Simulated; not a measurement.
# YCo2 (Fd-3m): relaxation of cell and ions, by script

What cell does YCo2 (Fd-3m) relax to? Wanted for YCo2 (Fd-3m): a relaxation of cell and ions.

Computed with an electronic-structure code through its Python package. Level of theory: DFT LDA, plane waves, PAW.

**Measured values to compare with.**

“Room temperature soft ferromagnetism in the nanocrystalline form of YCo2 - a well-known bulk Pauli paramagnet”, 2008, arxiv:0804.1926 reports, for a bulk crystal of YCo2: lattice constant a 7.223 ± 0.002 Å.

How close the calculation comes is told below.

## Step 1: The structure

It takes space group Fd-3m (No. 227, cubic). Conventional cell: a = 7.215 Å, b = 7.215 Å, c = 7.215 Å, α = 90.00°, β = 90.00°, γ = 90.00°. Y (site symmetry -43m) is surrounded by 12 Co at 2.99 Å and 4 Y at 3.12 Å. Around Co (site symmetry -3m) lie 6 Co at 2.55 Å and 6 Y at 2.99 Å.

No structure file is read: the coordinates are typed or built in the script.

## Step 2: The code

Contents of yco2_vcrelax.py:

```python
"""Variable-cell relaxation of YCo2."""

import dft as az
from ase import Atoms
from ase.data import atomic_numbers
from ase.neighborlist import neighbor_list
import numpy as np
import spglib

def edges_and_angles(cell):
    cell = np.asarray(cell)
    a, b, c = np.linalg.norm(cell, axis=1)
    cosines = cell[1] @ cell[2] / (b * c), cell[0] @ cell[2] / (a * c), cell[0] @ cell[1] / (a * b)
    return (a, b, c, *np.degrees(np.arccos(cosines)))


def main() -> None:
    lattice = az.Lattice.of(
        [0.0, 3.6075, 3.6075],
        [3.6075, 0.0, 3.6075],
        [3.6075, 3.6075, 0.0],
    )
    sites = [
        ("Y", [0.0, 0.0, 0.0]),
        ("Y", [0.25, 0.25, 0.25]),
        ("Co", [0.625, 0.625, 0.625]),
        ("Co", [0.125, 0.625, 0.625]),
        ("Co", [0.625, 0.625, 0.125]),
        ("Co", [0.625, 0.125, 0.625]),
    ]
    yco2 = az.Crystal(lattice=lattice)
    for symbol, position in sites:
        yco2 = yco2.atom(symbol, position)
    yco2 = yco2.moments(Co=2.5)

    # every cell quantity that the symmetry leaves free
    calculation = yco2.calculation()
    calculation = calculation.functional(az.Functional.LDA)
    calculation = calculation.basis(550)
    calculation = calculation.kpoints(6, 6, 6, center="gamma")
    calculation = calculation.occupations("fermi_dirac", width=0.1)
    calculation = calculation.spin("collinear").relax(max_steps=100, cell=True)
    steps = []


    def collect(event):
        if event["event"] == "relax_step":
            steps.append(event["data"])


    out = calculation.session().plan().execute(on_event=collect)
    report = out.report
    print("step   energy (eV)     max comp. (eV/A)   P (GPa)  SCF")
    for s in steps:
        print(f"{s['step']:4d} {s['lagrangian_ev']:15.5f} {s['allowed_force_max_ev_ang']:12.4f} {s['pressure_gpa']:10.3f} {s['n_scf']:5d}")

    first, last = steps[0], steps[-1]
    symbols = [site.symbol for site in out.lattice.sites]
    print(f"energy gained {first['lagrangian_ev'] - last['lagrangian_ev']:.4f} eV in {len(steps) - 1} steps")
    for label, vectors in (("before", first["cell_ang"]), ("after", out.lattice.cell_ang)):
        print(label, "a b c (A) {:.4f} {:.4f} {:.4f}  angles {:.2f} {:.2f} {:.2f}".format(*edges_and_angles(vectors)), f" V = {abs(np.linalg.det(vectors)):.3f} A^3")
    print("final stress xx yy zz (GPa, compression positive):", np.round(np.diag(report["stress_gpa"]), 3) + 0.0)

    final = Atoms(symbols, positions=last["positions_ang"], cell=out.lattice.cell_ang, pbc=True)
    i, j, d = neighbor_list("ijd", final, 4.5)
    print("neighbours within 1.1 times the shortest distance of each atom (A)")
    for atom in range(len(final)):
        near = [m for m in np.argsort(d) if i[m] == atom]
        shell = [m for m in near if d[m] < 1.1 * d[near[0]]]
        print(f"{symbols[atom]}{atom} ({len(shell)}):", ", ".join(f"{symbols[j[m]]} {d[m]:.3f}" for m in shell))

    print("relaxed fractional positions")
    for site in out.lattice.sites:
        print(f"  {site.symbol:2s}", " ".join(f"{v % 1:8.5f}" for v in np.round(site.position_frac, 5)))

    change = np.array(last["positions_ang"]) @ np.linalg.inv(last["cell_ang"]) - np.array(first["positions_ang"]) @ np.linalg.inv(first["cell_ang"])
    moved = np.linalg.norm(change @ np.array(last["cell_ang"]), axis=1)
    print("displacement within the cell, strain taken out (A):", " ".join(f"{s}:{d:.3f}" for s, d in zip(symbols, moved)))

    fractions = [site.position_frac for site in out.lattice.sites]
    numbers = [atomic_numbers[s] for s in symbols]
    for tolerance in (1e-3, 1e-2, 1e-1):
        print(f"space group at {tolerance} A:", spglib.get_spacegroup((out.lattice.cell_ang, fractions, numbers), symprec=tolerance))

    print("%-22s %14.5f eV" % ("F = E - TS", report["free_energy_ev"]))
    print("%-22s %14.5f eV" % ("E", report["internal_energy_ev"]))
    print("%-22s %14.5f eV" % ("Harris-Foulkes", report["harris_foulkes_ev"]))
    print("%-22s %14.5f eV" % ("Fermi level", report["fermi_energy_ev"]))

    spg_cell = (out.lattice.cell_ang, [s.position_frac for s in out.lattice.sites], [atomic_numbers[s.symbol] for s in out.lattice.sites])
    # the group found depends on the tolerance
    for tolerance in (1e-5, 1e-3, 1e-1):
        print(f"symprec {tolerance:g} A: {spglib.get_spacegroup(spg_cell, symprec=tolerance)}")
    print("operations used by the run:", report["n_symmetry_ops"])


if __name__ == "__main__":
    main()
```

## Step 3: Running it

Started as:

```console
$ python yco2_vcrelax.py
```

Output:

```text
RunWarning: the starting moments were not kept: the SCF closed with an absolute magnetisation of 7.7e-4 μB, where they sum to 10 μB in size (4 sites). That is at most 0.1 of that sum. Measured as dr2_m measures the in/out step, that magnetisation stands 2.9e-7 eV from none, at or under the dr2_threshold of 6.0e-7 eV: it is no larger than a step whose dr2_m would equal this threshold. The system may hold no moment; this SCF shows only that its start led to no more than that. This SCF took its magnetisation from the state that an earlier stage of the run handed on, and the starting moments (crystal.atoms[].spin, magnetization.per_species, magnetization.initial_magnetization, or on a [...]
step   energy (eV)     max comp. (eV/A)   P (GPa)  SCF
   1    -27743.27734       0.0000    -12.867    15
   2    -27743.77938       0.0000      0.494    15
   3    -27743.77965       0.0000     -0.219    13
   4    -27743.77974       0.0000     -0.001    11
   5    -27743.77823       0.0000      0.018    12
energy gained 0.5009 eV in 4 steps
before a b c (A) 5.1018 5.1018 5.1018  angles 60.00 60.00 60.00  V = 93.896 A^3
after a b c (A) 4.8967 4.8967 4.8967  angles 60.00 60.00 60.00  V = 83.022 A^3
final stress xx yy zz (GPa, compression positive): [0.018 0.018 0.018]
neighbours within 1.1 times the shortest distance of each atom (A)
Y0 (16): Co 2.871, Co 2.871, Co 2.871, Co 2.871, Co 2.871, Co 2.871, Co 2.871, Co 2.871, Co 2.871, Co 2.871, Co 2.871, Co 2.871, Y 2.999, Y 2.999, Y 2.999, Y 2.999
Y1 (16): Co 2.871, Co 2.871, Co 2.871, Co 2.871, Co 2.871, Co 2.871, Co 2.871, Co 2.871, Co 2.871, Co 2.871, Co 2.871, Co 2.871, Y 2.999, Y 2.999, Y 2.999, Y 2.999
Co2 (6): Co 2.448, Co 2.448, Co 2.448, Co 2.448, Co 2.448, Co 2.448
Co3 (6): Co 2.448, Co 2.448, Co 2.448, Co 2.448, Co 2.448, Co 2.448
Co4 (6): Co 2.448, Co 2.448, Co 2.448, Co 2.448, Co 2.448, Co 2.448
Co5 (6): Co 2.448, Co 2.448, Co 2.448, Co 2.448, Co 2.448, Co 2.448
relaxed fractional positions
  Y   0.00000  0.00000  0.00000
  Y   0.25000  0.25000  0.25000
  Co  0.62500  0.62500  0.62500
  Co  0.12500  0.62500  0.62500
  Co  0.62500  0.62500  0.12500
  Co  0.62500  0.12500  0.62500
displacement within the cell, strain taken out (A): Y:0.000 Y:0.000 Co:0.000 Co:0.000 Co:0.000 Co:0.000
space group at 0.001 A: Fd-3m (227)
space group at 0.01 A: Fd-3m (227)
space group at 0.1 A: Fd-3m (227)
F = E - TS               -27743.77823 eV
E                        -27743.53204 eV
Harris-Foulkes           -27743.77823 eV
Fermi level                  17.05197 eV
symprec 1e-05 A: Fd-3m (227)
symprec 0.001 A: Fd-3m (227)
symprec 0.1 A: Fd-3m (227)
operations used by the run: 48
```

(Warnings from the package without file and line, shortened, repeats left out.)

It took 2.2 min on 1 thread of Arm Neoverse V1, shared host; peak memory 0.65 GiB.

## Step 4: What the engine kept of the run

From the engine's report, whether the script printed it or not:

```tsv
item	value
SCF cycles in all	66
k-points solved	16
plane waves	2421
bands	60
valence electrons	90
free energy (eV)	-27743.77823
Fermi level (eV)	17.052
pressure (GPa; positive when compressed)	0.02
```

## Step 5: The relaxation, step by step

Relaxation path:

| step | energy from step 1 (eV/cell) | largest force component (eV/Å) | pressure (GPa) | volume (Å³) |
| --- | --- | --- | --- | --- |
| 1 | 0.0000 | 0.0000 | -12.87 | 93.90 |
| 2 | -0.5020 | 0.0000 | 0.49 | 82.77 |
| 3 | -0.5023 | 0.0000 | -0.22 | 83.13 |
| 4 | -0.5024 | 0.0000 | 0.00 | 83.02 |
| 5 | -0.5009 | 0.0000 | 0.02 | 83.02 |

Step 1 is the start. Step 5 repeats the geometry before it on a plane-wave basis chosen anew for that cell, so its energy need not be comparable with the rows above.

Lengths and angles in the start's conventional setting:

|  | before | after | change |
| --- | --- | --- | --- |
| a (Å) | 7.215 | 6.925 | -4.0 % |
| b (Å) | 7.215 | 6.925 | -4.0 % |
| c (Å) | 7.215 | 6.925 | -4.0 % |
| volume (Å³/atom) | 15.65 | 13.84 | -11.6 % |
| shortest distance (Å) | 2.551 | 2.448 | -4.0 % |
| space group (0.01 Å) | Fd-3m | Fd-3m | same |

Forces and stress were held to the start's 48 operations: a distortion of lower symmetry was not tested.

## Step 6: Outcome

| quantity | value |
| --- | --- |
| free energy | -27743.7782 eV (-4623.9630 eV/atom) |
| moment, net / absolute | 0.00 / 0.00 μB per cell |
| moves of the relaxation | 3 |
| energy gained (ahead of the last change of basis) | 83.7 meV/atom |
| last largest force component | 0.0000 eV/Å |
| relaxed conventional cell | a = 6.925 Å, b = 6.925 Å, c = 6.925 Å, α = 90.00°, β = 90.00°, γ = 90.00° |
| space group at the end | Fd-3m |

**Reading.** Against the measured lattice constant a of YCo2, 7.223 Å (“Room temperature soft ferromagnetism in the nanocrystalline form of YCo2 - a well-known bulk Pauli paramagnet”, 2008, arxiv:0804.1926), the calculated 6.925 Å is off by -4.1 %. That is the cell relaxed with LDA, without thermal expansion or zero-point motion. Over 3 moves the cell shrank by 11.6 % in volume, and the space group stayed Fd-3m. The starting moments died away: the state reached is non-magnetic. The SCF didn't keep the moments it started from (some shrank, vanished or turned); what is printed is the state reached. Forces vanish by symmetry, so the ions can't move, and the end may be a saddle. The mesh is modest for a metal, so energies can be off by several to tens of meV an atom and pressures by half a GPa or more; differences at equal mesh fare better. Only differences from the Fermi energy are physical; the zero of the scale is a convention. Energies along a relaxation are free energies. Rows at an unchanged volume are solved on a plane-wave basis chosen afresh for that cell, so the energy jumps there and such rows are no steps of the walk. Edges and angles that the script prints are those of the cell as typed, here a primitive one. The starting moments were not kept in at least one run, so it stands on a weaker or other magnetic state than the one typed.
